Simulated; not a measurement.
# Y2SiSe: from a guess to a relaxed structure, part 2 of 3

Where does this trial cell of Y2SiSe go when cell and atoms are let free?

DFT PBE, scalar-relativistic, plane waves, PAW. Earlier steps stand in the parts before.

### Step 3. Coarse relaxation

input.yaml

```yaml
crystal:
  lattice:
    - [3.97306685, 0.0, 0.0]
    - [0.0, 3.97306685, 0.0]
    - [0.0, 0.0, 6.23545655]
  atoms:
    - { symbol: "Y", position: [0.0, 0.5, 0.271954] }
    - { symbol: "Y", position: [0.5, 0.0, 0.728046] }
    - { symbol: Si, position: [0.5, 0.5, 0.5] }
    - { symbol: Se, position: [0.0, 0.0, 0.0] }
basis:
  ecutwfc: 420
kpoints:
  mp_grid: { grid: [4, 4, 4] }
hamiltonian:
  xc: pbe
scf:
  occupations: { method: gaussian, width: 0.1 }
  lower_state_search: "off"
output:
  forces: true
  stress: true
  eigenvalues: true
relax:
  adjacent_minimum: "off"
  f_tol: 0.04
  max_steps: 70
  cell: { stress_tol: 0.4 }
```

The run is started by

```console
$ dft run input.yaml --threads 1 --pin off --max-ram 2560MiB --backend cpu --events-out ev --progress --plain --runs-dir out
```

The program printed:

```text
Warning: RAYON_NUM_THREADS=1 ignored (pool sized by the plan → 1); use --threads N
Engine: dft, x86_64-unknown-linux-gnu
Pseudopotentials: kind: paw
Pseudopotential: Y, paw, valence charge 11, recommended cutoff 420 eV (normal), Y.paw
Pseudopotential: Si, paw, valence charge 4, recommended cutoff 420 eV (normal), Si.paw
Pseudopotential: Se, paw, valence charge 16, recommended cutoff 420 eV (normal), Se.paw
Functional definition: PBE
  parameter kappa = 0.804
  parameter beta = 0.06672455060314922
  exchange = pbe_x(kappa = kappa, mu = beta*pi^2/3)
  correlation = pbe_c(beta = beta)
Crystal: 4 atoms, lattice volume = 98.428 Å³
Basis set: ecut = 420 eV, 1933 PW (Γ), exchange–correlation on 54×54×90 points (8 copies of the dense FFT grid, shifted against one another)
Bands: 26, of which v1, the nominal top of the filled ones, is band 21 counted from 1 (20 counted from 0)
Symmetry: 8 space group operations
Space group: P-4m2 (ITA 115), of the structure as read, at distance tolerance 4.6e-5 Å
k-points: 18 of 64 (time reversal used)
Non-local potential: Y, projectors of the file, l = 0: 3, l = 1: 2, l = 2: 2, l = 3: 1
Non-local potential: Si, projectors of the file, l = 0: 2, l = 1: 2, l = 2: 2
Non-local potential: Se, projectors of the file, l = 0: 2, l = 1: 2, l = 2: 3, l = 3: 1
PAW form: soft (Blöchl's): semilocal exchange-correlation on the pseudo side does not see the compensation charge
PAW one-centre angular grid: Y, 590 points (default); XC on 64 Gauss nodes
PAW one-centre angular grid: Si, 110 points (default); XC on 64 Gauss nodes
PAW one-centre angular grid: Se, 590 points (default); XC on 64 Gauss nodes
Initial density: superposition of atomic densities (neutral atoms: chi_scale 0, normalization atom), corrected by the library's trained network
Initial wavefunctions: pseudopotential atomic-orbital guess
Functional: x = pbe(κ = 0.804, μ = 0.2195149727645171), c = pbe(β = 0.06672455060314922)
SCF iter   1: F=—  HF=-13803.011122 eV  |F-HF|=—  |Δ(HF+E_count)|=         —  Δρ=5.22e-3  dr2=5.91e-2  ethr=1.77e-3  ⟨swp⟩=5.3  Hψ=2123  notcnv=0
preconditioner: auto → Resta (q_TF=auto, 2.367 Å⁻¹)  ε∞=6.3  [insulator: Δε(μ)=0.171 eV  Ē_g=6.495 eV  σ=0.100 eV  W_gap=0.61  n_scr=20 (ndim 8)  ℏωp=15.0 eV  f_vac=0.000  D(μ)=0.61/eV (n_scr^D=2)  ε∞_Penn≈6.3]
SCF iter   2: F=—  HF=-13803.000278 eV  |F-HF|=—  |Δ(HF+E_count)|=   1.08e-2  Δρ=2.84e-3  dr2=1.32e-2  ethr=1.41e-4  ⟨swp⟩=1.2  Hψ=619  notcnv=0
SCF iter   3: F=—  HF=-13802.997812 eV  |F-HF|=—  |Δ(HF+E_count)|=   2.47e-3  Δρ=6.05e-4  dr2=4.62e-4  ethr=3.15e-5  ⟨swp⟩=2.0  Hψ=582  notcnv=0
SCF iter   4: F=—  HF=-13802.997861 eV  |F-HF|=—  |Δ(HF+E_count)|=   4.87e-5  Δρ=1.65e-4  dr2=5.06e-5  ethr=1.10e-6  ⟨swp⟩=2.0  Hψ=835  notcnv=0
SCF iter   5: F=—  HF=-13802.997806 eV  |F-HF|=—  |Δ(HF+E_count)|=   5.47e-5  Δρ=6.64e-5  dr2=7.70e-6  ethr=1.20e-7  ⟨swp⟩=2.0  Hψ=820  notcnv=0
SCF iter   6: F=—  HF=-13802.997804 eV  |F-HF|=—  |Δ(HF+E_count)|=   2.06e-6  Δρ=1.86e-5  dr2=3.91e-7  ethr=1.83e-8  ⟨swp⟩=2.0  Hψ=839  notcnv=0
SCF iter   7: F=-13802.997804 eV  HF=-13802.997804 eV  |F-HF|=1.06e-8  |Δ(HF+E_count)|=   1.45e-7  Δρ=4.08e-6  dr2=1.64e-8  ethr=2.38e-10  ⟨swp⟩=7.1  Hψ=1913  notcnv=0
SCF 1 converged in 7 iterations: F = -13802.997804 eV  dr2 = 1.64e-8
relax step   1: F+E_penalty+E_count = -13802.99780422 eV  Δ(F+E_penalty+E_count) = +0.000e0 eV  max|allowed force component| = 1.116e0 eV/Å  Δτ_max = 0.0000 Å  P = +25.401 GPa  Ω = 98.428 Å³  (7 SCF iters, dr2 threshold 1.00e-7 eV, accepted)
Crystal: 4 atoms, lattice volume = 113.262 Å³
Basis set: ecut = 420 eV, 2165 PW (Γ), exchange–correlation on 54×54×90 points (8 copies of the dense FFT grid, shifted against one another)
Initial density: handed on by an earlier stage of this run
Initial wavefunctions: those handed on with the density
iter 1 solved again at ethr=1.36e-3 eV; its pass at ethr=3.10e-3 eV (dr2=5.72e-1 eV) is discarded
SCF iter   1: F=—  HF=-13804.797276 eV  |F-HF|=—  |Δ(HF+E_count)|=         —  Δρ=1.07e-2  dr2=5.76e-1  ethr=1.36e-3  ⟨swp⟩=1.0  Hψ=2716  notcnv=0
preconditioner: auto → Kerker (q_TF=auto, 2.313 Å⁻¹)  [metal: Δε(μ)=0.042 eV  Ē_g=6.303 eV  σ=0.100 eV  W_gap=0.23  n_scr=20 (ndim 8)  ℏωp=13.9 eV  f_vac=0.009  D(μ)=1.08/eV (n_scr^D=2)]
SCF iter   2: F=—  HF=-13804.718013 eV  |F-HF|=—  |Δ(HF+E_count)|=   7.93e-2  Δρ=6.08e-3  dr2=2.38e-1  ethr=1.36e-3  ⟨swp⟩=2.2  Hψ=576  notcnv=0
SCF iter   3: F=—  HF=-13804.678786 eV  |F-HF|=—  |Δ(HF+E_count)|=   3.92e-2  Δρ=2.65e-3  dr2=3.64e-2  ethr=5.66e-4  ⟨swp⟩=2.6  Hψ=1086  notcnv=0  defer=10
SCF iter   4: F=—  HF=-13804.658016 eV  |F-HF|=—  |Δ(HF+E_count)|=   2.08e-2  Δρ=1.89e-3  dr2=8.84e-3  ethr=8.67e-5  ⟨swp⟩=2.0  Hψ=894  notcnv=0  defer=10
SCF iter   5: F=—  HF=-13804.657343 eV  |F-HF|=—  |Δ(HF+E_count)|=   6.73e-4  Δρ=6.66e-4  dr2=5.25e-4  ethr=2.10e-5  ⟨swp⟩=2.0  Hψ=836  notcnv=0  defer=10
SCF iter   6: F=—  HF=-13804.656140 eV  |F-HF|=—  |Δ(HF+E_count)|=   1.20e-3  Δρ=2.58e-4  dr2=1.08e-4  ethr=1.25e-6  ⟨swp⟩=2.0  Hψ=803  notcnv=0  defer=10
SCF iter   7: F=—  HF=-13804.656042 eV  |F-HF|=—  |Δ(HF+E_count)|=   9.84e-5  Δρ=5.29e-5  dr2=5.94e-6  ethr=2.57e-7  ⟨swp⟩=2.0  Hψ=847  notcnv=0  defer=10
SCF iter   8: F=—  HF=-13804.655951 eV  |F-HF|=—  |Δ(HF+E_count)|=   9.13e-5  Δρ=1.19e-5  dr2=4.24e-7  ethr=1.41e-8  ⟨swp⟩=2.0  Hψ=843  notcnv=0  defer=10
SCF iter   9: F=-13804.655951 eV  HF=-13804.655951 eV  |F-HF|=9.63e-9  |Δ(HF+E_count)|=   1.44e-8  Δρ=3.81e-6  dr2=3.35e-8  ethr=9.52e-10  ⟨swp⟩=9.4  Hψ=2270  notcnv=0
SCF 2 converged in 9 iterations: F = -13804.655951 eV  dr2 = 3.35e-8
relax step   2: F+E_penalty+E_count = -13804.65595082 eV  Δ(F+E_penalty+E_count) = -1.658e0 eV  max|allowed force component| = 3.200e-1 eV/Å  Δτ_max = 0.0333 Å  P = +10.795 GPa  Ω = 113.262 Å³  energy of the carried Pulay correction = -9.899e-4 eV  (9 SCF iters, dr2 threshold 4.00e-7 eV, accepted)
Crystal: 4 atoms, lattice volume = 126.552 Å³
Basis set: ecut = 420 eV, 2511 PW (Γ), exchange–correlation on 54×54×90 points (8 copies of the dense FFT grid, shifted against one another)
iter 1 solved again at ethr=5.51e-4 eV; its pass at ethr=3.10e-3 eV (dr2=2.31e-1 eV) is discarded
SCF iter   1: F=—  HF=-13805.291402 eV  |F-HF|=—  |Δ(HF+E_count)|=         —  Δρ=6.69e-3  dr2=2.31e-1  ethr=5.51e-4  ⟨swp⟩=1.1  Hψ=3152  notcnv=0
preconditioner: auto → LDOS  [metal: Δε(μ)=0.059 eV  Ē_g=4.804 eV  σ=0.100 eV  W_gap=0.32  n_scr=28 (ndim 8)  ℏωp=12.4 eV  f_vac=0.018  D(μ)=0.89/eV (n_scr^D=2)  β→1.0]
SCF iter   2: F=—  HF=-13805.304731 eV  |F-HF|=—  |Δ(HF+E_count)|=   1.33e-2  Δρ=8.73e-3  dr2=2.81e-1  ethr=5.50e-4  ⟨swp⟩=4.1  Hψ=995  notcnv=0
preconditioner: auto → Resta (q_TF=auto, 2.270 Å⁻¹)  ε∞=6.0  [insulator: Δε(μ)=0.116 eV  Ē_g=5.891 eV  σ=0.100 eV  W_gap=0.51  n_scr=28 (ndim 8)  ℏωp=13.2 eV  f_vac=0.008  D(μ)=0.92/eV (n_scr^D=2)  ε∞_Penn≈6.0  β→0.5]
SCF iter   3: F=—  HF=-13805.233477 eV  |F-HF|=—  |Δ(HF+E_count)|=   7.13e-2  Δρ=1.84e-3  dr2=6.52e-3  ethr=5.50e-4  ⟨swp⟩=3.1  Hψ=868  notcnv=0  defer=9
SCF iter   4: F=—  HF=-13805.234104 eV  |F-HF|=—  |Δ(HF+E_count)|=   6.27e-4  Δρ=4.51e-4  dr2=5.29e-4  ethr=1.55e-5  ⟨swp⟩=2.0  Hψ=839  notcnv=0  defer=9
SCF iter   5: F=—  HF=-13805.232963 eV  |F-HF|=—  |Δ(HF+E_count)|=   1.14e-3  Δρ=3.53e-4  dr2=3.30e-4  ethr=1.26e-6  ⟨swp⟩=2.0  Hψ=791  notcnv=0  defer=9
SCF iter   6: F=—  HF=-13805.232686 eV  |F-HF|=—  |Δ(HF+E_count)|=   2.76e-4  Δρ=2.15e-4  dr2=5.94e-5  ethr=7.87e-7  ⟨swp⟩=2.0  Hψ=844  notcnv=0  defer=9
SCF iter   7: F=—  HF=-13805.232611 eV  |F-HF|=—  |Δ(HF+E_count)|=   7.56e-5  Δρ=8.32e-5  dr2=6.73e-6  ethr=1.41e-7  ⟨swp⟩=2.0  Hψ=840  notcnv=0  defer=9
SCF iter   8: F=—  HF=-13805.232590 eV  |F-HF|=—  |Δ(HF+E_count)|=   2.02e-5  Δρ=1.74e-5  dr2=4.71e-7  ethr=1.60e-8  ⟨swp⟩=2.0  Hψ=843  notcnv=0  defer=9
SCF iter   9: F=-13805.232590 eV  HF=-13805.232590 eV  |F-HF|=4.98e-8  |Δ(HF+E_count)|=   4.54e-7  Δρ=4.70e-6  dr2=6.06e-8  ethr=9.52e-10  ⟨swp⟩=9.2  Hψ=2469  notcnv=0
SCF 3 converged in 9 iterations: F = -13805.232590 eV  dr2 = 6.06e-8
relax step   3: F+E_penalty+E_count = -13805.23258999 eV  Δ(F+E_penalty+E_count) = -5.766e-1 eV  max|allowed force component| = 1.648e-1 eV/Å  Δτ_max = 0.0039 Å  P = +3.357 GPa  Ω = 126.552 Å³  energy of the carried Pulay correction = -1.767e-3 eV  (9 SCF iters, dr2 threshold 4.00e-7 eV, accepted)
[... from here on, the SCF cycles and remarks between the steps are left out ...]
relax step   4: F+E_penalty+E_count = -13805.34790198 eV  Δ(F+E_penalty+E_count) = -1.153e-1 eV  max|allowed force component| = 8.059e-2 eV/Å  Δτ_max = 0.0065 Å  P = +0.348 GPa  Ω = 134.183 Å³  energy of the carried Pulay correction = -2.174e-3 eV  (8 SCF iters, dr2 threshold 4.00e-7 eV, accepted)
relax step   5: F+E_penalty+E_count = -13805.37128629 eV  Δ(F+E_penalty+E_count) = -2.338e-2 eV  max|allowed force component| = 7.092e-2 eV/Å  Δτ_max = 0.0081 Å  P = +0.063 GPa  Ω = 134.596 Å³  energy of the carried Pulay correction = -2.195e-3 eV  (6 SCF iters, dr2 threshold 4.00e-7 eV, accepted)
relax step   6: F+E_penalty+E_count = -13805.38794581 eV  Δ(F+E_penalty+E_count) = -1.666e-2 eV  max|allowed force component| = 3.388e-3 eV/Å  Δτ_max = 0.0237 Å  P = -0.053 GPa  Ω = 133.792 Å³  energy of the carried Pulay correction = -2.154e-3 eV  (7 SCF iters, dr2 threshold 3.14e-7 eV, accepted)
relax step   7: F+E_penalty+E_count = -13805.40762925 eV  Δ(F+E_penalty+E_count) = -1.968e-2 eV  max|allowed force component| = 3.813e-2 eV/Å  Δτ_max = 0.0135 Å  P = -0.200 GPa  Ω = 132.220 Å³  energy of the carried Pulay correction = -2.072e-3 eV  (9 SCF iters, accepted)
relax step   8: F+E_penalty+E_count = -13805.44283917 eV  Δ(F+E_penalty+E_count) = -3.521e-2 eV  max|allowed force component| = 6.374e-2 eV/Å  Δτ_max = 0.0181 Å  P = -0.402 GPa  Ω = 129.878 Å³  energy of the carried Pulay correction = -1.948e-3 eV  (8 SCF iters, dr2 threshold 4.00e-7 eV, accepted)
relax step   9: F+E_penalty+E_count = -13805.50229917 eV  Δ(F+E_penalty+E_count) = -5.946e-2 eV  max|allowed force component| = 8.612e-2 eV/Å  Δτ_max = 0.0208 Å  P = -0.625 GPa  Ω = 126.684 Å³  energy of the carried Pulay correction = -1.774e-3 eV  (7 SCF iters, dr2 threshold 4.00e-7 eV, accepted)
relax step  10: F+E_penalty+E_count = -13805.58996446 eV  Δ(F+E_penalty+E_count) = -8.767e-2 eV  max|allowed force component| = 1.092e-1 eV/Å  Δτ_max = 0.0234 Å  P = -0.862 GPa  Ω = 122.607 Å³  energy of the carried Pulay correction = -1.546e-3 eV  (7 SCF iters, dr2 threshold 4.00e-7 eV, accepted)
relax step  11: F+E_penalty+E_count = -13805.69552114 eV  Δ(F+E_penalty+E_count) = -1.056e-1 eV  max|allowed force component| = 1.291e-1 eV/Å  Δτ_max = 0.0260 Å  P = -1.013 GPa  Ω = 117.864 Å³  energy of the carried Pulay correction = -1.270e-3 eV  (7 SCF iters, dr2 threshold 4.00e-7 eV, accepted)
relax step  12: F+E_penalty+E_count = -13805.81164506 eV  Δ(F+E_penalty+E_count) = -1.161e-1 eV  max|allowed force component| = 1.585e-1 eV/Å  Δτ_max = 0.0290 Å  P = -1.079 GPa  Ω = 112.570 Å³  energy of the carried Pulay correction = -9.468e-4 eV  (7 SCF iters, dr2 threshold 4.00e-7 eV, accepted)
relax step  13: F+E_penalty+E_count = -13805.90039438 eV  Δ(F+E_penalty+E_count) = -8.875e-2 eV  max|allowed force component| = 1.711e-1 eV/Å  Δτ_max = 0.0345 Å  P = -0.894 GPa  Ω = 106.842 Å³  energy of the carried Pulay correction = -5.790e-4 eV  (7 SCF iters, dr2 threshold 4.00e-7 eV, accepted)
relax step  14: F+E_penalty+E_count = -13805.83715752 eV  Δ(F+E_penalty+E_count) = +6.324e-2 eV  max|allowed force component| = 5.941e-2 eV/Å  Δτ_max = 0.1936 Å  P = +5.071 GPa  Ω = 97.015 Å³  energy of the carried Pulay correction = +1.021e-4 eV  (8 SCF iters, dr2 threshold 4.00e-7 eV, rejected (line search))
relax step  15: F+E_penalty+E_count = -13805.92207585 eV  Δ(F+E_penalty+E_count) = -2.168e-2 eV  max|allowed force component| = 9.572e-2 eV/Å  Δτ_max = 0.0757 Å  P = -0.005 GPa  Ω = 103.342 Å³  energy of the carried Pulay correction = -3.440e-4 eV  (11 SCF iters, accepted)
relax step  16: F+E_penalty+E_count = -13805.92582713 eV  Δ(F+E_penalty+E_count) = -3.751e-3 eV  max|allowed force component| = 5.125e-3 eV/Å  Δτ_max = 0.0708 Å  P = -0.184 GPa  Ω = 103.915 Å³  energy of the carried Pulay correction = -3.830e-4 eV  (6 SCF iters, dr2 threshold 4.00e-7 eV, accepted)
relax step  17: F+E_penalty+E_count = -13806.09762726 eV  Δ(F+E_penalty+E_count) = -1.718e-1 eV  max|allowed force component| = 1.113e-2 eV/Å  Δτ_max = 0.0000 Å  P = +1.676 GPa  Ω = 103.915 Å³  stress off target by 2.59e0 GPa  SCF on the basis re-selected at this cell (its energy is not comparable with the rows above)  (8 SCF iters)
relax step  18: F+E_penalty+E_count = -13806.11578811 eV  Δ(F+E_penalty+E_count) = -1.816e-2 eV  max|allowed force component| = 4.176e-2 eV/Å  Δτ_max = 0.0672 Å  P = -0.958 GPa  Ω = 105.009 Å³  energy of the carried Pulay correction = -5.110e-5 eV  (7 SCF iters, dr2 threshold 4.00e-7 eV, accepted)
relax step  19: F+E_penalty+E_count = -13806.12646064 eV  Δ(F+E_penalty+E_count) = -1.067e-2 eV  max|allowed force component| = 2.768e-3 eV/Å  Δτ_max = 0.0011 Å  P = +0.065 GPa  Ω = 104.454 Å³  energy of the carried Pulay correction = -2.418e-5 eV  (6 SCF iters, dr2 threshold 4.00e-7 eV, accepted)
Basis set: ecut = 420 eV, 2029 PW (Γ), exchange–correlation on 72×72×50 points (8 copies of the dense FFT grid, shifted against one another)
iter 1 solved again at ethr=4.60e-8 eV; its pass at ethr=3.10e-3 eV (dr2=1.93e-5 eV) is discarded
SCF iter   1: F=—  HF=-13806.125890 eV  |F-HF|=—  |Δ(HF+E_count)|=         —  Δρ=2.73e-4  dr2=1.71e-6  ethr=4.60e-8  ⟨swp⟩=3.3  Hψ=3338  notcnv=0
preconditioner: auto → Kerker (q_TF=auto, 2.344 Å⁻¹)  [metal: Δε(μ)=0.045 eV  Ē_g=6.215 eV  σ=0.100 eV  W_gap=0.25  n_scr=18 (ndim 8)  ℏωp=14.5 eV  f_vac=0.000  D(μ)=1.22/eV (n_scr^D=4)]
SCF iter   2: F=—  HF=-13806.126352 eV  |F-HF|=—  |Δ(HF+E_count)|=   4.63e-4  Δρ=1.38e-4  dr2=4.55e-7  ethr=4.07e-9  ⟨swp⟩=2.1  Hψ=576  notcnv=0
SCF iter   3: F=—  HF=-13806.126506 eV  |F-HF|=—  |Δ(HF+E_count)|=   1.54e-4  Δρ=2.39e-6  dr2=8.42e-9  ethr=1.08e-9  ⟨swp⟩=1.7  Hψ=623  notcnv=0
SCF iter   4: F=—  HF=-13806.126506 eV  |F-HF|=—  |Δ(HF+E_count)|=   2.99e-9  Δρ=1.47e-6  dr2=4.62e-9  ethr=6.10e-12  ⟨swp⟩=5.0  Hψ=1794  notcnv=0
SCF iter   5: F=-13806.126506 eV  HF=-13806.126506 eV  |F-HF|=1.49e-10  |Δ(HF+E_count)|=   3.40e-9  Δρ=5.39e-7  dr2=8.30e-10  ethr=6.10e-12  ⟨swp⟩=4.0  Hψ=1411  notcnv=0
SCF 20 converged in 5 iterations: F = -13806.126506 eV  dr2 = 8.30e-10
relax step  20: F+E_penalty+E_count = -13806.12650584 eV  Δ(F+E_penalty+E_count) = -4.520e-5 eV  max|allowed force component| = 2.755e-3 eV/Å  Δτ_max = 0.0000 Å  P = +0.065 GPa  Ω = 104.454 Å³  stress off target by 1.03e-1 GPa  SCF on the basis re-selected at this cell (its energy is not comparable with the rows above)  (5 SCF iters)
basis re-selected at this cell: Δ(F+E_penalty+E_count) = -4.520e-5 eV, ΔP = -0.000 GPa vs the last step (what re-selecting the basis moved, of the pressure what is left beyond the Pulay correction that the steps carried, after the strain that the cell walked since its last selection, with what the two solves' SCF thresholds leave and, on support functions, any second-order correction that the steps lacked; it is no measure of the basis error at this ecutwfc). The dense FFT grid was sized anew with the basis: this SCF ran on 36×36×25 points, the steps before it on 36×36×27, so part of this shift can come from that change (see relax.cell in the input reference). This SCF's stress stands 1.03e-1 GPa from its target on what of the cell is left free (relax.cell.stress_tol is 4.00e-1 GPa) and its largest allowed force component is 2.75e-3 eV/Å (relax.f_tol is 4.00e-2 eV/Å): within both
SCF converged after 5 iterations
Free energy (F): -13806.126506 eV
Harris-Foulkes:  -13806.126506 eV  (|F-HF|=1.49e-10)
Internal energy: -13806.120414 eV  (E = F + TS)
E sigma→0 (E₀):  -13806.123460 eV
Entropy (-TS):   -0.006092 eV (-1.523 meV/atom)
Fermi energy:    9.504354 eV
--- Per-component energies (eV) ---
  E_band       = -604.769751
  E_kinetic    = 768.872459
  E_local      = -4149.405712  (includes V_loc(G=0)·N_el)
  E_nonlocal   = -471.416729
  E_hartree    = 1839.898194
  E_xc         = -507.283642
  E_vxc        = -544.676551  (∫ρ·V_xc dr)
  E_paw        = -8073.579547  (= ΣΔE_a)
  E_vpaw       = 112.060559  (= ΣTr[D̂ρ^β])
  E_aug_tail   = -0.000595  (compensation charges beyond the density's cutoff)
  E_ewald      = -3213.204842
  E_smearing   = -0.006092  (= −TS)
  E_closure    = 0.000000  (closes the sum)
  Σ components = -13806.126506   (vs F -13806.126506, Δ=0.00e0)
--- Forces (eV/Å), atoms counted from 1 ---
  atom   1  Y      0.00000000    -0.00000000    -0.00275466
  atom   2  Y      0.00000000    -0.00000000     0.00275466
  atom   3  Si    -0.00000000     0.00000000     0.00000000
  atom   4  Se    -0.00000000    -0.00000000     0.00000000
  max |Σ_I F_I| component: 2.78e-17 eV/Å
--- Stress (GPa, compression-positive) ---
        0.103272       0.000000      -0.000000
        0.000000       0.103272       0.000000
       -0.000000       0.000000      -0.011083
  P = ⅓ Tr σ = 0.0652 GPa (0.652 kbar)
--- Band table (eV; the first three rows and the last of 18) ---
  k-point 0: bands = ["-38.4754", "-38.4624", "-38.4445", "-38.4445", "-38.4399", "-33.6561", "-33.6413", "-13.7666", "-13.7666", "-13.6045", "-13.5703", "-13.5701", "-13.5701", "-4.3528", "1.7386", "5.8049", "5.8049", "6.9074", "8.8641", "8.8641", "9.0061", "9.1230", "9.3637", "11.1525", "12.5701", "12.5701"]
  k-point 1: bands = ["-38.4754", "-38.4624", "-38.4446", "-38.4446", "-38.4395", "-33.6477", "-33.6358", "-13.7483", "-13.7483", "-13.7071", "-13.6842", "-13.5640", "-13.5640", "-4.1477", "2.2288", "5.8217", "5.8572", "5.8572", "8.0284", "8.2665", "8.2665", "9.4784", "10.5939", "11.1501", "12.1854", "12.1854"]
  k-point 2: bands = ["-38.4754", "-38.4624", "-38.4447", "-38.4447", "-38.4391", "-33.6389", "-33.6306", "-13.8018", "-13.8007", "-13.7294", "-13.7294", "-13.5584", "-13.5584", "-3.9229", "2.8891", "5.0363", "5.9315", "5.9315", "6.3436", "7.7179", "7.7179", "10.3600", "11.5436", "11.8167", "11.8167", "13.0540"]
  k-point 17: bands = ["-38.4749", "-38.4624", "-38.4448", "-38.4448", "-38.4390", "-33.6349", "-33.6349", "-13.8304", "-13.7976", "-13.7976", "-13.6760", "-13.5928", "-13.5466", "-3.4758", "3.1603", "4.9854", "5.1339", "5.1339", "7.1398", "8.0151", "8.0151", "10.2101", "10.2101", "11.2854", "11.4106", "11.5392"]
--- Relaxed structure (18 steps of the walk, 17 accepted, 2 SCFs on fresh bases) ---
  F+E_penalty+E_count = -13806.12650584 eV   max|allowed force component| = 2.755e-3 eV/Å   (the final SCF, on the basis selected at the relaxed cell)
  cell:  # Å, volume = 104.4535 Å³
    - [5.307432571623566, 3.314538131786948e-34, 4.640353384501728e-32]
    - [3.6459919449656426e-33, 5.307432571623566, 0.0]
    - [7.28271710447207e-32, 0.0, 3.7081225628375005]
  atoms:
    - { symbol: Y, position: [-7.993771483900594e-33, 0.5, 0.19924147008197202] }
    - { symbol: Y, position: [0.5, 6.86197391406597e-67, 0.800758529918028] }
    - { symbol: Si, position: [0.5, 0.5, 0.49999999999999994] }
    - { symbol: Se, position: [-5.832105403262703e-34, -3.8200438507132615e-84, 3.4775390183273885e-19] }
```

Run time: 2 min. Hardware: 1 thread of Intel Xeon Platinum 8375C at 2.90GHz (Ice Lake), shared host; peak memory 0.4 GiB.

Step by step:

| step | energy from step 1 (eV/cell) | largest force component (eV/Å) | pressure (GPa) | volume (Å³) |
| --- | --- | --- | --- | --- |
| 1 | 0.0000 | 1.1163 | 25.40 | 98.43 |
| 2 | -1.6581 | 0.3200 | 10.80 | 113.26 |
| 3 | -2.2348 | 0.1648 | 3.36 | 126.55 |
| 4 | -2.3501 | 0.0806 | 0.35 | 134.18 |
| 5 | -2.3735 | 0.0709 | 0.06 | 134.60 |
| 6 | -2.3901 | 0.0034 | -0.05 | 133.79 |
| 7 | -2.4098 | 0.0381 | -0.20 | 132.22 |
| 8 | -2.4450 | 0.0637 | -0.40 | 129.88 |
| 9 | -2.5045 | 0.0861 | -0.63 | 126.68 |
| 10 | -2.5922 | 0.1092 | -0.86 | 122.61 |
| 11 | -2.6977 | 0.1291 | -1.01 | 117.86 |
| 12 | -2.8138 | 0.1585 | -1.08 | 112.57 |
| 13 | -2.9026 | 0.1711 | -0.89 | 106.84 |
| 14 | -2.8394 | 0.0594 | 5.07 | 97.01 |
| 15 | -2.9243 | 0.0957 | 0.00 | 103.34 |
| 16 | -2.9280 | 0.0051 | -0.18 | 103.92 |
| 17 | -3.0998 | 0.0111 | 1.68 | 103.92 |
| 18 | -3.1180 | 0.0418 | -0.96 | 105.01 |
| 19 | -3.1287 | 0.0028 | 0.07 | 104.45 |
| 20 | -3.1287 | 0.0028 | 0.07 | 104.45 |

Step 1 is the start. Steps 17, 20 each repeat the geometry before them on a plane-wave basis chosen anew, so the energy can jump there without any move. Step 14 was tried and not accepted.

|  | before | after | change |
| --- | --- | --- | --- |
| a (Å) | 3.973 | 5.307 | +33.6 % |
| b (Å) | 3.973 | 5.307 | +33.6 % |
| c (Å) | 6.235 | 3.708 | -40.5 % |
| volume (Å³/atom) | 24.61 | 26.11 | +6.1 % |
| shortest distance (Å) | 2.443 | 2.755 | +12.8 % |
| space group (0.01 Å) | P-4m2 | P-4m2 | same |

The run keeps the 8 symmetry operations of the start, so it could not have lowered the symmetry.

(Continued in part 3 of 3.)
